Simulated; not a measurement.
**CH₈AlBSi: a spread of methods and bases**

Aim: run CH₈AlBSi under a spread of inputs, and see what each costs and gives.

The runs use an electronic-structure code, Gaussian basis; the settings change from run to run.

1 further run of the same task is left out (it didn't finish).

## 1. The relaxed structure

An earlier PBE0-D4 in a triple-zeta def2 set relaxation fixed the geometry.

12 atoms, charge 0, spin multiplicity 1.

Atoms are counted from 1 here; the program's logs count them from 0.

Bond lengths: B1–Si2 1.855 Å, B1–Al3 2.181 Å, B1–H5 1.192 Å, B1–H6 1.237 Å, Si2–Al3 2.748 Å, Si2–H7 1.484 Å, Si2–H8 1.484 Å, Al3–C4 1.949 Å, Al3–H9 1.588 Å, C4–H10 1.096 Å, C4–H11 1.091 Å, C4–H12 1.094 Å. Angles: Si2–B1–Al3 85.4°, Si2–B1–H5 123.0°, Si2–B1–H6 119.3°, Al3–B1–H5 111.7°, Al3–B1–H6 65.3°, H5–B1–H6 117.2°, B1–Si2–Al3 52.3°, B1–Si2–H7 126.0°, B1–Si2–H8 122.6°, Al3–Si2–H7 93.5°, Al3–Si2–H8 123.9°, H7–Si2–H8 111.0°, B1–Al3–Si2 42.3°, B1–Al3–C4 114.1°, B1–Al3–H9 120.8°, Si2–Al3–C4 137.5°, Si2–Al3–H9 97.5°, C4–Al3–H9 121.9° and more.

## 2. BHLYP/def2-TZVP

Set apart from the defaults: D3(BJ) dispersion, relativity set to none.

in.yaml reads:

```yaml
crystal:
  periodic: [false, false, false]
  atoms:
    - {symbol: B, position_ang: [-1.179046, 0.998910, -0.309403]}
    - {symbol: Si, position_ang: [-1.863082, 0.344232, 1.286269]}
    - {symbol: Al, position_ang: [0.692345, 0.068753, 0.314720]}
    - {symbol: C, position_ang: [1.593619, -0.932218, -1.094597]}
    - {symbol: H, position_ang: [-1.532099, 0.604266, -1.377815]}
    - {symbol: H, position_ang: [-0.205877, 1.761811, -0.282576]}
    - {symbol: H, position_ang: [-1.403051, 0.710021, 2.649169]}
    - {symbol: H, position_ang: [-2.852161, -0.760273, 1.337998]}
    - {symbol: H, position_ang: [1.462525, 0.580312, 1.606380]}
    - {symbol: H, position_ang: [1.864187, -1.927160, -0.723113]}
    - {symbol: H, position_ang: [0.974072, -1.063669, -1.983427]}
    - {symbol: H, position_ang: [2.525469, -0.440286, -1.389706]}
basis:
  gaussian: {orbitals: def2-TZVP}
hamiltonian: {xc: {name: BHLYP}, dispersion: d3bj, pseudopotentials: {relativity: none}}
output: {forces: true}
```

The run is started by

```bash
$ dft run in.yaml --threads 2 --pin off --events-out ev --progress --plain --max-ram 4352MiB
```

Log, shortened:

```text
Functional definition: BHLYP
  name "BHLYP"
  cite "Becke, J. Chem. Phys. 98, 1372 (1993) doi:10.1063/1.464304"
  cite "Becke, Phys. Rev. A 38, 3098 (1988) doi:10.1103/PhysRevA.38.3098"
  cite "Lee, Yang & Parr, Phys. Rev. B 37, 785 (1988) doi:10.1103/PhysRevB.37.785"
[...]
1352 factors; their error is unknown
[...]
mean field -16317.11236015 eV, -599.6428190996 hartree, gradient 3.8e-5 eV, S^2 0.000000; 0 other end points of the search recorded, 0 dependent functions left out
[...]
reference -16317.11257476 eV, -599.6428269864 hartree; 23, 23 occupied and 161, 161 virtual orbitals, 1352 factors
Total energy: -16317.49436640 eV, -599.6568575704 hartree
Atom 0 at    -1.179046     0.998910    -0.309403 Å, force    -0.025074     0.019062    -0.010478 eV/Å
Atom 1 at    -1.863082     0.344232     1.286269 Å, force    -0.047385    -0.065648     0.064280 eV/Å
Atom 2 at     0.692345     0.068753     0.314720 Å, force     0.214978     0.001105     0.086011 eV/Å
Atom 3 at     1.593619    -0.932218    -1.094597 Å, force     0.095477    -0.084845    -0.094397 eV/Å
Atom 4 at    -1.532099     0.604266    -1.377815 Å, force     0.086901     0.092198     0.247694 eV/Å
Atom 5 at    -0.205877     1.761811    -0.282576 Å, force    -0.182946    -0.181720    -0.012531 eV/Å
Atom 6 at    -1.403051     0.710021     2.649169 Å, force    -0.098363    -0.058556    -0.261676 eV/Å
Atom 7 at    -2.852161    -0.760273     1.337998 Å, force     0.177360     0.205972    -0.007662 eV/Å
Atom 8 at     1.462525     0.580312     1.606380 Å, force    -0.092679    -0.067936    -0.187209 eV/Å
Atom 9 at     1.864187    -1.927160    -0.723113 Å, force    -0.062500     0.240205    -0.105081 eV/Å
Atom 10 at     0.974072    -1.063669    -1.983427 Å, force     0.164365     0.031873     0.222450 eV/Å
Atom 11 at     2.525469    -0.440286    -1.389706 Å, force    -0.230134    -0.131710     0.058598 eV/Å
Dipole moment:    -0.023145    -0.138694     0.067596 e Å
```

Run time: 6 s. Hardware: 2 threads of Arm Neoverse V1, shared host; peak memory 0.47 GiB.

Largest force 0.286 eV/Å, dipole 0.75 D.

## 3. wB97/cc-pVDZ

Set apart from the defaults: charge -1, multiplicity 2, high accuracy.

in.yaml, as its differences from that of step 2:

```diff
@@ -16,4 +16,7 @@
 basis:
-  gaussian: {orbitals: def2-TZVP}
-hamiltonian: {xc: {name: BHLYP}, dispersion: d3bj, pseudopotentials: {relativity: none}}
+  gaussian: {orbitals: cc-pVDZ}
+total_charge: -1
+magnetization: {spin_polarized: true, initial_magnetization: 1}
+hamiltonian: {xc: {name: wB97}}
+accuracy: high
 output: {forces: true}
```

Same command.

Log, shortened:

```text
Functional definition: wB97
  name "wB97"
  cite "Chai & Head-Gordon, J. Chem. Phys. 128, 084106 (2008) doi:10.1063/1.2834918"
  cite "Becke, J. Chem. Phys. 107, 8554 (1997) doi:10.1063/1.475007"
[...]
  # The coefficients of nought are those of the uniform gas.
[...]
      + integral(e_c_pw_opposite_spin*poly(b97_u_opposite, 1, cos1, cos2, cos3, cos4))
2515 factors; integrals over basis functions are off by at most 3.9e-9 eV
686 factors; integrals over basis functions are off by at most 2.4e-9 eV
[...]
mean field -16315.97276634 eV, -599.6009397993 hartree, gradient 8.5e-8 eV, S^2 0.759097; 2 other end points of the search recorded, 0 dependent functions left out
[...]
reference -16315.97276533 eV, -599.6009397623 hartree; 24, 23 occupied and 80, 81 virtual orbitals, 2515 factors
Total energy: -16315.97276533 eV, -599.6009397623 hartree
[...]
Atom 2 at     0.692345     0.068753     0.314720 Å, force    -1.872585    -0.106529     0.370501 eV/Å
Atom 3 at     1.593619    -0.932218    -1.094597 Å, force     0.327932    -0.428066     0.212089 eV/Å
Atom 4 at    -1.532099     0.604266    -1.377815 Å, force    -0.166524    -0.122758    -0.533071 eV/Å
Atom 5 at    -0.205877     1.761811    -0.282576 Å, force    -0.209507     0.756634    -0.097848 eV/Å
Atom 6 at    -1.403051     0.710021     2.649169 Å, force    -0.170453     0.239830     0.413268 eV/Å
Atom 7 at    -2.852161    -0.760273     1.337998 Å, force    -0.257581    -0.333713     0.103997 eV/Å
Atom 8 at     1.462525     0.580312     1.606380 Å, force     0.442865     0.188780     0.077763 eV/Å
Atom 9 at     1.864187    -1.927160    -0.723113 Å, force     0.213999    -0.423040    -0.034967 eV/Å
Atom 10 at     0.974072    -1.063669    -1.983427 Å, force    -0.258158     0.008691    -0.271329 eV/Å
Atom 11 at     2.525469    -0.440286    -1.389706 Å, force     0.360053     0.158777    -0.160216 eV/Å
Dipole moment:     0.482823    -0.359971    -0.183712 e Å
```

It took 61 s on 2 threads of Arm Neoverse V1, shared host; peak memory 1 GiB.

Largest force 1.912 eV/Å, ⟨S²⟩ 0.759.

## 4. wB97M-V/cc-pVTZ-DK

in.yaml, as its differences from that of step 3:

```diff
@@ -16,7 +16,4 @@
 basis:
-  gaussian: {orbitals: cc-pVDZ}
-total_charge: -1
-magnetization: {spin_polarized: true, initial_magnetization: 1}
-hamiltonian: {xc: {name: wB97}}
-accuracy: high
+  gaussian: {orbitals: cc-pVTZ-DK}
+hamiltonian: {xc: {name: wB97M-V}}
 output: {forces: true}
```

Same command.

Log, shortened:

```text
Functional definition: wB97M-V
  name "wB97M-V"
  cite "Mardirossian & Head-Gordon, J. Chem. Phys. 144, 214110 (2016) doi:10.1063/1.4952647"
  cite "Becke, J. Chem. Phys. 107, 8554 (1997) doi:10.1063/1.475007"
  cite "Vydrov & Van Voorhis, J. Chem. Phys. 133, 244103 (2010) doi:10.1063/1.3521275"
  # Of w^i u^j: cxij and so on, Table III.
[...]
  gx(w, u) = 1 - cx + cx01*u + cx10*w
  gss(w, u) = css00 + css04*u^4 + css10*w + css20*w^2 + css43*w^4*u^3
  gos(w, u) = cos00 + cos10*w + (cos20 + cos21*u)*w^2 + (cos60 + cos61*u)*w^6
[...]
      + integral(e_c_pw_mod_opposite_spin*gos(b97_w_opposite, b97_u_opposite)) + vv10(b, c)
1413 factors; their error is unknown
361 factors; integrals over basis functions are off by at most 1.1e-5 eV
[...]
Atom 2 at     0.692345     0.068753     0.314720 Å, force     0.137448     0.005100     0.092772 eV/Å
Atom 3 at     1.593619    -0.932218    -1.094597 Å, force     0.039533    -0.042247    -0.050563 eV/Å
Atom 4 at    -1.532099     0.604266    -1.377815 Å, force     0.049162     0.050634     0.147589 eV/Å
Atom 5 at    -0.205877     1.761811    -0.282576 Å, force    -0.125304    -0.080371    -0.000694 eV/Å
Atom 6 at    -1.403051     0.710021     2.649169 Å, force    -0.034235    -0.039178    -0.121316 eV/Å
Atom 7 at    -2.852161    -0.760273     1.337998 Å, force     0.090860     0.095493     0.006284 eV/Å
Atom 8 at     1.462525     0.580312     1.606380 Å, force    -0.067224    -0.034737    -0.083387 eV/Å
Atom 9 at     1.864187    -1.927160    -0.723113 Å, force    -0.015754     0.079324    -0.043416 eV/Å
Atom 10 at     0.974072    -1.063669    -1.983427 Å, force     0.055697     0.007555     0.070740 eV/Å
Atom 11 at     2.525469    -0.440286    -1.389706 Å, force    -0.076748    -0.051265     0.018456 eV/Å
Dipole moment:    -0.001840    -0.150906     0.055784 e Å
```

Run time: 22 s. Hardware: 2 threads of Arm Neoverse V1, shared host; peak memory 0.83 GiB.

Largest force 0.166 eV/Å, dipole 0.77 D.

## 5. SPW92/cc-pVDZ

in.yaml, as its differences from that of step 4:

```diff
@@ -16,4 +16,4 @@
 basis:
-  gaussian: {orbitals: cc-pVTZ-DK}
-hamiltonian: {xc: {name: wB97M-V}}
+  gaussian: {orbitals: cc-pVDZ}
+hamiltonian: {xc: {name: SPW92}}
 output: {forces: true}
```

The command is unchanged.

Log, shortened:

```text
Functional definition: SPW92
  name "SPW92"
  cite "Dirac, Proc. Camb. Phil. Soc. 26, 376 (1930) doi:10.1017/S0305004100016108"
  cite "Slater, Phys. Rev. 81, 385 (1951) doi:10.1103/PhysRev.81.385"
  cite "Perdew & Wang, Phys. Rev. B 45, 13244 (1992) doi:10.1103/PhysRevB.45.13244"
[...]
1289 factors; their error is unknown
[...]
mean field -16236.93787479 eV, -596.6964611066 hartree, gradient 1.8e-5 eV, S^2 0.000000; 0 other end points of the search recorded, 0 dependent functions left out
[...]
reference -16236.93791806 eV, -596.6964626970 hartree; 23, 23 occupied and 81, 81 virtual orbitals, 1289 factors
Total energy: -16236.93791806 eV, -596.6964626970 hartree
Atom 0 at    -1.179046     0.998910    -0.309403 Å, force     0.038246    -0.050594     0.245263 eV/Å
Atom 1 at    -1.863082     0.344232     1.286269 Å, force     0.057558     0.178328    -0.219186 eV/Å
Atom 2 at     0.692345     0.068753     0.314720 Å, force    -0.207202    -0.050050    -0.167777 eV/Å
Atom 3 at     1.593619    -0.932218    -1.094597 Å, force    -0.277231     0.306701     0.347427 eV/Å
Atom 4 at    -1.532099     0.604266    -1.377815 Å, force    -0.171681    -0.171770    -0.464619 eV/Å
Atom 5 at    -0.205877     1.761811    -0.282576 Å, force     0.289188     0.248033     0.020862 eV/Å
Atom 6 at    -1.403051     0.710021     2.649169 Å, force     0.162177     0.097906     0.402568 eV/Å
Atom 7 at    -2.852161    -0.760273     1.337998 Å, force    -0.281725    -0.334000     0.009842 eV/Å
Atom 8 at     1.462525     0.580312     1.606380 Å, force     0.110794     0.086973     0.221982 eV/Å
Atom 9 at     1.864187    -1.927160    -0.723113 Å, force     0.137264    -0.541746     0.243046 eV/Å
Atom 10 at     0.974072    -1.063669    -1.983427 Å, force    -0.384244    -0.068474    -0.504286 eV/Å
Atom 11 at     2.525469    -0.440286    -1.389706 Å, force     0.526855     0.298693    -0.135122 eV/Å
Dipole moment:     0.070485    -0.171278     0.010905 e Å
```

Run time: 1.4 s. Hardware: 2 threads of Arm Neoverse V1, shared host; peak memory 0.47 GiB.

Largest force 0.638 eV/Å, dipole 0.89 D.

## 6. PBE/6-31G

This run has coordinates scaled by 1.05.

in.yaml reads:

```yaml
crystal:
  periodic: [false, false, false]
  atoms:
    - {symbol: B, position_ang: [-1.237999, 1.048856, -0.324874]}
    - {symbol: Si, position_ang: [-1.956237, 0.361444, 1.350582]}
    - {symbol: Al, position_ang: [0.726962, 0.072191, 0.330456]}
    - {symbol: C, position_ang: [1.673299, -0.978829, -1.149326]}
    - {symbol: H, position_ang: [-1.608704, 0.634480, -1.446705]}
    - {symbol: H, position_ang: [-0.216171, 1.849901, -0.296705]}
    - {symbol: H, position_ang: [-1.473204, 0.745523, 2.781628]}
    - {symbol: H, position_ang: [-2.994769, -0.798287, 1.404898]}
    - {symbol: H, position_ang: [1.535651, 0.609328, 1.686699]}
    - {symbol: H, position_ang: [1.957396, -2.023518, -0.759268]}
    - {symbol: H, position_ang: [1.022776, -1.116853, -2.082598]}
    - {symbol: H, position_ang: [2.651743, -0.462300, -1.459191]}
basis:
  gaussian: {orbitals: 6-31G}
hamiltonian: {xc: {name: PBE}}
```

The command is unchanged.

Log:

```text
Functional definition: PBE
  name "PBE"
  cite "Perdew, Burke & Ernzerhof, Phys. Rev. Lett. 77, 3865 (1996) doi:10.1103/PhysRevLett.77.3865"
  parent pbe
  parameter kappa = 0.804
  parameter beta = 0.06672455060314922
  exchange = pbe_x(kappa = kappa, mu = beta*pi^2/3)
  correlation = pbe_c(beta = beta)
787 factors; integrals over basis functions are off by at most 2.4e-4 eV
mean field evaluation 1: about -16294.3150 eV, gradient 5.7e1 eV
mean field evaluation 2: about -16271.3532 eV, gradient 8.9e1 eV
mean field evaluation 4: about -16303.4113 eV, gradient 8.7e0 eV
mean field evaluation 8: about -16303.7835 eV, gradient 2.3e-1 eV
mean field -16303.78374602 eV, -599.1530015648 hartree, gradient 8.2e-5 eV, S^2 0.000000; 0 other end points of the search recorded, 0 dependent functions left out
reference -16303.78379127 eV, -599.1530032277 hartree; 23, 23 occupied and 37, 37 virtual orbitals, 787 factors
Total energy: -16303.78379127 eV, -599.1530032277 hartree
```

It took 1.1 s on 2 threads of Arm Neoverse V1, shared host; peak memory 0.47 GiB.

## 7. B97M-V/aug-pcseg-2

Set apart from the defaults: multiplicity 3, restricted open-shell orbitals, atoms shaken by 0.03 Å, density fitting with cc-pVTZ-jkfit, high accuracy.

in.yaml reads:

```yaml
crystal:
  periodic: [false, false, false]
  atoms:
    - {symbol: B, position_ang: [-1.136634, 0.985542, -0.315862]}
    - {symbol: Si, position_ang: [-1.888279, 0.371189, 1.334477]}
    - {symbol: Al, position_ang: [0.670534, 0.017540, 0.269018]}
    - {symbol: C, position_ang: [1.571106, -0.894147, -1.093826]}
    - {symbol: H, position_ang: [-1.529245, 0.583810, -1.360780]}
    - {symbol: H, position_ang: [-0.223043, 1.752600, -0.272278]}
    - {symbol: H, position_ang: [-1.429838, 0.724458, 2.647398]}
    - {symbol: H, position_ang: [-2.871675, -0.781528, 1.317544]}
    - {symbol: H, position_ang: [1.446518, 0.579764, 1.598690]}
    - {symbol: H, position_ang: [1.899689, -1.930939, -0.766243]}
    - {symbol: H, position_ang: [0.995242, -1.058296, -1.955465]}
    - {symbol: H, position_ang: [2.524047, -0.464398, -1.342261]}
basis:
  gaussian: {orbitals: aug-pcseg-2, fitting: {mean_field: cc-pVTZ-jkfit}}
magnetization: {spin_polarized: false, initial_magnetization: 2}
hamiltonian: {xc: {name: B97M-V}}
accuracy: high
output: {forces: true}
```

Launched as before.

Log, shortened:

```text
Functional definition: B97M-V
  name "B97M-V"
  cite "Mardirossian & Head-Gordon, J. Chem. Phys. 142, 074111 (2015) doi:10.1063/1.4907719"
  cite "Becke, J. Chem. Phys. 107, 8554 (1997) doi:10.1063/1.475007"
  cite "Vydrov & Van Voorhis, J. Chem. Phys. 133, 244103 (2010) doi:10.1063/1.3521275"
  # Of w^i u^j: cxij and so on, Table III.
[...]
  gx(w, u) = cx00 + cx01*u + cx02*u^2 + (cx10 + cx11*u)*w
  gss(w, u) = css00 + css02*u^2 + css10*w + (css32*w^3 + css42*w^4)*u^2
  gos(w, u) = cos00 + cos01*u + cos03*u^3 + cos10*w + cos32*w^3*u^2
[...]
      + integral(e_c_pw_mod_opposite_spin*gos(b97_w_opposite, b97_u_opposite)) + vv10(b, c)
640 factors; integrals over basis functions are off by at most 8.2e-1 eV
[...]
mean field -16312.55131006 eV, -599.4752036003 hartree, gradient 9.4e-8 eV, S^2 2.000000; 3 other end points of the search recorded, 0 dependent functions left out
[...]
Atom 2 at     0.670534     0.017540     0.269018 Å, force     0.097546     1.111474     1.288905 eV/Å
Atom 3 at     1.571106    -0.894147    -1.093826 Å, force     1.217304    -2.577455     0.827311 eV/Å
Atom 4 at    -1.529245     0.583810    -1.360780 Å, force    -0.123617     0.226443    -0.012156 eV/Å
Atom 5 at    -0.223043     1.752600    -0.272278 Å, force     0.247829     0.506609    -0.179314 eV/Å
Atom 6 at    -1.429838     0.724458     2.647398 Å, force     0.088100     0.366406     0.686054 eV/Å
Atom 7 at    -2.871675    -0.781528     1.317544 Å, force     0.427953     0.459651     0.054713 eV/Å
Atom 8 at     1.446518     0.579764     1.598690 Å, force    -0.457779    -0.268958    -0.457374 eV/Å
Atom 9 at     1.899689    -1.930939    -0.766243 Å, force    -0.548554     1.016599    -0.188349 eV/Å
Atom 10 at     0.995242    -1.058296    -1.955465 Å, force    -0.593879    -0.029070    -1.223097 eV/Å
Atom 11 at     2.524047    -0.464398    -1.342261 Å, force     0.218530     0.637235    -0.199782 eV/Å
Dipole moment:     0.129469    -0.142094    -0.143057 e Å
```

Wall time 4.4 min (2 threads of Arm Neoverse V1, shared host); peak memory 2.2 GiB.

Largest force 2.968 eV/Å, dipole 1.15 D.

## 8. rPW86-PBE/def2-TZVPP

This run has atoms shaken by 0.08 Å.

in.yaml reads:

```yaml
crystal:
  periodic: [false, false, false]
  atoms:
    - {symbol: B, position_ang: [-1.177206, 0.906030, -0.217597]}
    - {symbol: Si, position_ang: [-1.871620, 0.342801, 1.387333]}
    - {symbol: Al, position_ang: [0.615288, 0.007392, 0.357580]}
    - {symbol: C, position_ang: [1.673114, -0.880143, -1.073904]}
    - {symbol: H, position_ang: [-1.501820, 0.522043, -1.307126]}
    - {symbol: H, position_ang: [-0.133625, 1.684487, -0.166453]}
    - {symbol: H, position_ang: [-1.243474, 0.836606, 2.754439]}
    - {symbol: H, position_ang: [-2.842054, -0.692344, 1.328839]}
    - {symbol: H, position_ang: [1.311704, 0.648242, 1.690187]}
    - {symbol: H, position_ang: [2.041353, -1.888126, -0.681315]}
    - {symbol: H, position_ang: [1.085662, -1.218262, -2.076193]}
    - {symbol: H, position_ang: [2.436813, -0.662428, -1.334015]}
basis:
  gaussian: {orbitals: def2-TZVPP}
hamiltonian: {xc: {name: rPW86-PBE}}
output: {forces: true}
```

Launched as before.

Log, shortened:

```text
Functional definition: rPW86-PBE
  name "rPW86-PBE"
  cite "Murray, Lee & Langreth, J. Chem. Theory Comput. 5, 2754 (2009) doi:10.1021/ct900365q"
  cite "Perdew, Burke & Ernzerhof, Phys. Rev. Lett. 77, 3865 (1996) doi:10.1103/PhysRevLett.77.3865"
  parent pbe
[...]
1378 factors; their error is unknown
[...]
mean field -16336.33622805 eV, -600.3492832143 hartree, gradient 6.7e-5 eV, S^2 0.000000; 0 other end points of the search recorded, 0 dependent functions left out
[...]
reference -16336.33636564 eV, -600.3492882707 hartree; 23, 23 occupied and 235, 235 virtual orbitals, 1378 factors
Total energy: -16336.33636564 eV, -600.3492882707 hartree
Atom 0 at    -1.177206     0.906030    -0.217597 Å, force     0.463466     0.971049    -0.867470 eV/Å
Atom 1 at    -1.871620     0.342801     1.387333 Å, force     1.244786     1.312859     1.127233 eV/Å
Atom 2 at     0.615288     0.007392     0.357580 Å, force     1.388166     0.203003     0.103676 eV/Å
Atom 3 at     1.673114    -0.880143    -1.073904 Å, force   -17.090375    -7.704012     4.011913 eV/Å
Atom 4 at    -1.501820     0.522043    -1.307126 Å, force    -0.042535     0.128551     0.190575 eV/Å
Atom 5 at    -0.133625     1.684487    -0.166453 Å, force    -0.862967    -0.561285    -0.179170 eV/Å
Atom 6 at    -1.243474     0.836606     2.754439 Å, force    -0.821052    -0.668425    -1.003157 eV/Å
Atom 7 at    -2.842054    -0.692344     1.328839 Å, force    -0.931124    -0.981537     0.438278 eV/Å
Atom 8 at     1.311704     0.648242     1.690187 Å, force    -0.049214    -0.407284    -0.354128 eV/Å
Atom 9 at     2.041353    -1.888126    -0.681315 Å, force    -1.027929     0.419832     0.138376 eV/Å
Atom 10 at     1.085662    -1.218262    -2.076193 Å, force     0.908366     0.871321     2.212069 eV/Å
Atom 11 at     2.436813    -0.662428    -1.334015 Å, force    16.820412     6.415930    -5.818194 eV/Å
Dipole moment:    -0.125134    -0.198687     0.086376 e Å
```

Wall time 11 s (2 threads of Arm Neoverse V1, shared host); peak memory 0.47 GiB.

Largest force 19.171 eV/Å, dipole 1.20 D.

(Part 1 of 2 ends here.)
